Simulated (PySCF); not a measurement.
# AsO⁺ at other levels of theory, part 2 of 4

PySCF 2.14.0; each run moves one setting of the base script, with the edits that it forces. The steps go on from the part before.

**6. Lda,vwn (UKS)**

Edit 4 changes functional: none (Hartree–Fock) → lda,vwn; SCF type: UHF → UKS; step after the SCF: mp2 → analyze.

Input file input.py:

```python
from pyscf import gto, dft

mol = gto.M(
    atom='As 0 0 0; O 0 0 1.875',
    basis='jorge-dzp',
    charge=1,
    spin=0,
    verbose=4,
)
mf = dft.UKS(mol, xc='lda,vwn')
mf = mf.density_fit(auxbasis='def2-universal-jkfit')
mf.kernel()
mf.analyze()
print('orbital energies (hartree):', [e[max(0, n-3):n+3].round(4) for e, n in zip(mf.mo_energy, mol.nelec)])
```

The run is started by

```bash
python input.py
```

What it wrote:

```text
[... 20 set-up lines left out, the same as in an earlier log ...]
******** <class 'pyscf.df.df_jk.DFUKS'> ********
method = DFUKS
[... 12 set-up lines left out, the same as in an earlier log ...]
XC library pyscf.dft.libxc version 7.0.0
    S. Lehtola, C. Steigemann, M. J.T. Oliveira, and M. A.L. Marques.,  SoftwareX 7, 1–5 (2018)
XC functionals = lda,vwn
    P. A. M. Dirac.,  Math. Proc. Cambridge Philos. Soc. 26, 376 (1930)
    F. Bloch.,  Z. Phys. 57, 545 (1929)
    S. H. Vosko, L. Wilk, and M. Nusair.,  Can. J. Phys. 58, 1200 (1980)
radial grids:
    Treutler-Ahlrichs [JCP 102, 346 (1995); DOI:10.1063/1.469408] (M4) radial grids
[... 1 set-up line left out, the same as in an earlier log ...]
becke partition: Becke, JCP 88, 2547 (1988); DOI:10.1063/1.454033
pruning grids: <function nwchem_prune>
grids dens level: 3
symmetrized grids: False
atomic radii adjust function: <function treutler_atomic_radii_adjust>
small_rho_cutoff = 0
[... 1 set-up line left out, the same as in an earlier log ...]
tot grids = 34512
init E= -2303.59177474624
[... the frontier-level lines of each cycle are left out ...]
cycle= 1 E= -2306.27332516504  delta_E= -2.68  |g|= 1.65  |ddm|= 1.33
cycle= 2 E= -2300.30081666021  delta_E= 5.97  |g|= 2.58  |ddm|= 3.51
cycle= 3 E= -2305.11494379294  delta_E= -4.81  |g|= 1.66  |ddm|= 3.69
cycle= 4 E= -2306.16496139462  delta_E= -1.05  |g|= 1.04  |ddm|= 0.717
cycle= 5 E= -2306.59314441533  delta_E= -0.428  |g|= 0.724  |ddm|= 0.566
cycle= 6 E= -2306.44783134644  delta_E= 0.145  |g|= 0.872  |ddm|= 0.264
cycle= 7 E= -2306.14384970273  delta_E= 0.304  |g|= 1.08  |ddm|= 0.287
cycle= 8 E= -2306.48032800069  delta_E= -0.336  |g|= 0.816  |ddm|= 0.39
cycle= 9 E= -2306.79658977486  delta_E= -0.316  |g|= 0.275  |ddm|= 0.418
cycle= 10 E= -2306.82991894957  delta_E= -0.0333  |g|= 0.0294  |ddm|= 0.19
cycle= 11 E= -2306.83021389535  delta_E= -0.000295  |g|= 0.0114  |ddm|= 0.0163
cycle= 12 E= -2306.83025032648  delta_E= -3.64e-05  |g|= 0.00698  |ddm|= 0.0115
cycle= 13 E= -2306.83027233243  delta_E= -2.2e-05  |g|= 0.000446  |ddm|= 0.0047
cycle= 14 E= -2306.83027242244  delta_E= -9e-08  |g|= 7.87e-05  |ddm|= 0.000265
cycle= 15 E= -2306.83027242666  delta_E= -4.22e-09  |g|= 1.98e-05  |ddm|= 0.000111
cycle= 16 E= -2306.83027242953  delta_E= -2.87e-09  |g|= 1.51e-05  |ddm|= 0.000319
cycle= 17 E= -2306.8302724297  delta_E= -1.69e-10  |g|= 1.44e-07  |ddm|= 5.65e-05
Extra cycle  E= -2306.8302724297  delta_E= -1.82e-12  |g|= 7e-07  |ddm|= 7.72e-07
converged SCF energy = -2306.8302724297  <S^2> = 6.6791017e-12  2S+1 = 1
**** SCF Summaries ****
Total Energy =                       -2306.830272429701381
Nuclear Repulsion Energy =              74.508151297536003
One-electron Energy =                -3351.445074166926133
Two-electron Energy =                  970.106650439688337
Two-electron Coulomb Energy =         1057.385081070069191
DFT Exchange-Correlation Energy =      -87.278430630380896
**** MO energy ****
                             alpha | beta                alpha | beta
MO #1   energy= -423.748675756813  | -423.74867576544   occ= 1 | 1
MO #2   energy= -53.4963267729115  | -53.4963267767662  occ= 1 | 1
MO #3   energy= -47.9415554334697  | -47.9415554413277  occ= 1 | 1
MO #4   energy= -47.9415554334695  | -47.9415554413275  occ= 1 | 1
MO #5   energy= -47.9396831724126  | -47.9396831766923  occ= 1 | 1
MO #6   energy= -18.9941294418483  | -18.9941293206772  occ= 1 | 1
MO #7   energy= -7.09523506955185  | -7.09523508059891  occ= 1 | 1
MO #8   energy= -5.21908221657708  | -5.21908223188331  occ= 1 | 1
MO #9   energy= -5.21908221657656  | -5.21908223188292  occ= 1 | 1
MO #10  energy= -5.21340057332529  | -5.21340058137911  occ= 1 | 1
MO #11  energy= -1.90637770234168  | -1.90637772653023  occ= 1 | 1
MO #12  energy= -1.90637661404611  | -1.90637663823459  occ= 1 | 1
MO #13  energy= -1.90255944557588  | -1.90255945973442  occ= 1 | 1
MO #14  energy= -1.90226941707787  | -1.90226943381127  occ= 1 | 1
MO #15  energy= -1.90226941707712  | -1.90226943381059  occ= 1 | 1
MO #16  energy= -1.14466424204502  | -1.14466403786345  occ= 1 | 1
MO #17  energy= -0.846018583702175 | -0.846018658192936 occ= 1 | 1
MO #18  energy= -0.617499579283081 | -0.617499503113467 occ= 1 | 1
MO #19  energy= -0.589595594919682 | -0.589595440893184 occ= 1 | 1
MO #20  energy= -0.589595594919356 | -0.589595440892992 occ= 1 | 1
MO #21  energy= -0.47814701334615  | -0.4781470312768   occ= 0 | 0
MO #22  energy= -0.478147013345669 | -0.478147031276412 occ= 0 | 0
MO #23  energy= -0.344101639234855 | -0.344101639752402 occ= 0 | 0
MO #24  energy= 0.0119764996808667 | 0.0119764155640276 occ= 0 | 0
MO #25  energy= 0.162415663193557  | 0.16241562916228   occ= 0 | 0
MO #26  energy= 0.193856374500411  | 0.193856276931423  occ= 0 | 0
MO #27  energy= 0.193856374500968  | 0.193856276932195  occ= 0 | 0
MO #28  energy= 0.336481795183178  | 0.336481920737938  occ= 0 | 0
MO #29  energy= 0.336481795183752  | 0.336481920738528  occ= 0 | 0
MO #30  energy= 0.437263965859948  | 0.437264028460411  occ= 0 | 0
MO #31  energy= 0.940151774208687  | 0.940151889049787  occ= 0 | 0
MO #32  energy= 1.46390892026352   | 1.46390879882311   occ= 0 | 0
MO #33  energy= 1.46390958161539   | 1.46390946017308   occ= 0 | 0
MO #34  energy= 1.49441608076682   | 1.49441600245804   occ= 0 | 0
MO #35  energy= 1.49441608076683   | 1.49441600245846   occ= 0 | 0
MO #36  energy= 1.66677916580359   | 1.66677916335797   occ= 0 | 0
MO #37  energy= 2.3306174508941    | 2.33061766773971   occ= 0 | 0
MO #38  energy= 2.33061745089452   | 2.33061766774034   occ= 0 | 0
MO #39  energy= 2.33577399044631   | 2.33577430891304   occ= 0 | 0
MO #40  energy= 2.33578066647835   | 2.33578098494135   occ= 0 | 0
MO #41  energy= 2.52148998949287   | 2.52149015271022   occ= 0 | 0
MO #42  energy= 9.90742176825858   | 9.9074217593443    occ= 0 | 0
MO #43  energy= 9.90742176825865   | 9.90742175934496   occ= 0 | 0
MO #44  energy= 9.91086171959323   | 9.91086171295749   occ= 0 | 0
MO #45  energy= 9.91089720198402   | 9.91089719534805   occ= 0 | 0
MO #46  energy= 9.9130564972128    | 9.9130564919217    occ= 0 | 0
MO #47  energy= 9.91305649721311   | 9.91305649192192   occ= 0 | 0
MO #48  energy= 9.91445721033551   | 9.9144572054951    occ= 0 | 0
MO #49  energy= 19.8667059592071   | 19.8667059416098   occ= 0 | 0
MO #50  energy= 19.8667059592075   | 19.8667059416099   occ= 0 | 0
MO #51  energy= 19.9516099495154   | 19.9516099407163   occ= 0 | 0
MO #52  energy= 31.1886781063184   | 31.1886780935546   occ= 0 | 0
MO #53  energy= 32.7643039181847   | 32.7643041055064   occ= 0 | 0
MO #54  energy= 132.244828634521   | 132.244828623673   occ= 0 | 0
MO #55  energy= 132.244828634522   | 132.244828623673   occ= 0 | 0
MO #56  energy= 132.30876555119    | 132.308765545313   occ= 0 | 0
MO #57  energy= 422.548466059094   | 422.548466048382   occ= 0 | 0
MO #58  energy= 2922.2052243357    | 2922.20522433012   occ= 0 | 0

To work with the spin densities directly, `use mulliken_meta_spin()` only printing them here.

 ** Mulliken spin pop alpha/beta on meta-lowdin orthogonal AOs **
 ** Mulliken Spin Density (per AO)  **
spin_pop of  0 As 1s        0.00000
spin_pop of  0 As 2s       -0.00000
spin_pop of  0 As 3s        0.00000
spin_pop of  0 As 4s       -0.00000
spin_pop of  0 As 5s       -0.00000
spin_pop of  0 As 6s       -0.00000
spin_pop of  0 As 7s       -0.00000
spin_pop of  0 As 8s        0.00000
spin_pop of  0 As 2px      -0.00000
spin_pop of  0 As 2py      -0.00000
spin_pop of  0 As 2pz      -0.00000
spin_pop of  0 As 3px      -0.00000
spin_pop of  0 As 3py      -0.00000
spin_pop of  0 As 3pz      -0.00000
spin_pop of  0 As 4px      -0.00000
spin_pop of  0 As 4py      -0.00000
spin_pop of  0 As 4pz      -0.00000
spin_pop of  0 As 5px      -0.00000
spin_pop of  0 As 5py      -0.00000
spin_pop of  0 As 5pz      -0.00000
spin_pop of  0 As 6px      -0.00000
spin_pop of  0 As 6py      -0.00000
spin_pop of  0 As 6pz      -0.00000
spin_pop of  0 As 7px      -0.00000
spin_pop of  0 As 7py      -0.00000
spin_pop of  0 As 7pz      -0.00000
spin_pop of  0 As 3dxy      0.00000
spin_pop of  0 As 3dyz      0.00000
spin_pop of  0 As 3dz^2     0.00000
spin_pop of  0 As 3dxz      0.00000
spin_pop of  0 As 3dx2-y2    0.00000
spin_pop of  0 As 4dxy     -0.00000
spin_pop of  0 As 4dyz      0.00000
spin_pop of  0 As 4dz^2    -0.00000
spin_pop of  0 As 4dxz      0.00000
spin_pop of  0 As 4dx2-y2   -0.00000
spin_pop of  0 As 4f-3     -0.00000
spin_pop of  0 As 4f-2     -0.00000
spin_pop of  0 As 4f-1      0.00000
spin_pop of  0 As 4f+0      0.00000
spin_pop of  0 As 4f+1      0.00000
spin_pop of  0 As 4f+2     -0.00000
spin_pop of  0 As 4f+3     -0.00000
spin_pop of  1 O 1s       -0.00000
spin_pop of  1 O 2s       -0.00000
spin_pop of  1 O 3s       -0.00000
spin_pop of  1 O 4s       -0.00000
spin_pop of  1 O 2px       0.00000
spin_pop of  1 O 2py       0.00000
spin_pop of  1 O 2pz       0.00000
spin_pop of  1 O 3px       0.00000
spin_pop of  1 O 3py       0.00000
spin_pop of  1 O 3pz       0.00000
spin_pop of  1 O 3dxy      0.00000
spin_pop of  1 O 3dyz      0.00000
spin_pop of  1 O 3dz^2     0.00000
spin_pop of  1 O 3dxz      0.00000
spin_pop of  1 O 3dx2-y2    0.00000
 ** Mulliken Spin Density (per atom)  **
spin density of  0 As =     -0.00000
spin density of  1 O =      0.00000
 ** Mulliken pop alpha/beta on meta-lowdin orthogonal AOs **
 ** Mulliken pop       alpha | beta **
pop of  0 As 1s        0.99930 | 0.99930
pop of  0 As 2s        0.99917 | 0.99917
pop of  0 As 3s        0.99899 | 0.99899
pop of  0 As 4s        0.96289 | 0.96289
pop of  0 As 5s        0.00416 | 0.00416
pop of  0 As 6s        0.00182 | 0.00182
pop of  0 As 7s        0.00087 | 0.00087
pop of  0 As 8s        0.00158 | 0.00158
pop of  0 As 2px       0.99989 | 0.99989
pop of  0 As 2py       0.99989 | 0.99989
pop of  0 As 2pz       0.99989 | 0.99989
pop of  0 As 3px       0.99981 | 0.99981
pop of  0 As 3py       0.99981 | 0.99981
pop of  0 As 3pz       0.99984 | 0.99984
pop of  0 As 4px       0.29265 | 0.29265
pop of  0 As 4py       0.29265 | 0.29265
pop of  0 As 4pz       0.34780 | 0.34780
pop of  0 As 5px       0.00166 | 0.00166
pop of  0 As 5py       0.00166 | 0.00166
pop of  0 As 5pz       0.00625 | 0.00625
pop of  0 As 6px       0.00154 | 0.00154
pop of  0 As 6py       0.00154 | 0.00154
pop of  0 As 6pz       0.00596 | 0.00596
pop of  0 As 7px       0.00011 | 0.00011
pop of  0 As 7py       0.00011 | 0.00011
pop of  0 As 7pz       0.00023 | 0.00023
pop of  0 As 3dxy      0.99998 | 0.99998
pop of  0 As 3dyz      0.99993 | 0.99993
pop of  0 As 3dz^2     0.99966 | 0.99966
pop of  0 As 3dxz      0.99993 | 0.99993
pop of  0 As 3dx2-y2    0.99998 | 0.99998
pop of  0 As 4dxy      0.00002 | 0.00002
pop of  0 As 4dyz      0.00020 | 0.00020
pop of  0 As 4dz^2     0.00071 | 0.00071
pop of  0 As 4dxz      0.00020 | 0.00020
pop of  0 As 4dx2-y2    0.00002 | 0.00002
pop of  0 As 4f-3      0.00000 | 0.00000
pop of  0 As 4f-2      0.00000 | 0.00000
pop of  0 As 4f-1      0.00000 | 0.00000
pop of  0 As 4f+0      0.00000 | 0.00000
pop of  0 As 4f+1      0.00000 | 0.00000
pop of  0 As 4f+2      0.00000 | 0.00000
pop of  0 As 4f+3      0.00000 | 0.00000
pop of  1 O 1s        0.99993 | 0.99993
pop of  1 O 2s        0.95742 | 0.95742
pop of  1 O 3s        0.00037 | 0.00037
pop of  1 O 4s        0.00007 | 0.00007
pop of  1 O 2px       0.70374 | 0.70373
pop of  1 O 2py       0.70374 | 0.70373
pop of  1 O 2pz       0.71158 | 0.71158
pop of  1 O 3px       0.00016 | 0.00016
pop of  1 O 3py       0.00016 | 0.00016
pop of  1 O 3pz       0.00052 | 0.00052
pop of  1 O 3dxy      0.00000 | 0.00000
pop of  1 O 3dyz      0.00033 | 0.00033
pop of  1 O 3dz^2     0.00099 | 0.00099
pop of  1 O 3dxz      0.00033 | 0.00033
pop of  1 O 3dx2-y2    0.00000 | 0.00000
In total            20.00000 | 20.00000
 ** Mulliken atomic charges   ( Nelec_alpha | Nelec_beta ) **
charge of  0As =      1.15866  (    15.92067     15.92067 )
charge of  1O =     -0.15866  (     4.07933      4.07933 )

WARN: System has nonzero charge 1; the dipole moment is origin-dependent.
Location of origin: [0. 0. 0.]

Dipole moment(X, Y, Z, Debye):  0.00000,  0.00000, -1.14466
orbital energies (hartree): [array([-0.6175, -0.5896, -0.5896, -0.4781, -0.4781, -0.3441]), array([-0.6175, -0.5896, -0.5896, -0.4781, -0.4781, -0.3441])]
```

It took 6.4 s on 1 thread, shared host.

Outcome: E(SCF) = -2306.830272 Eh.

(Continued in part 3 of 4.)
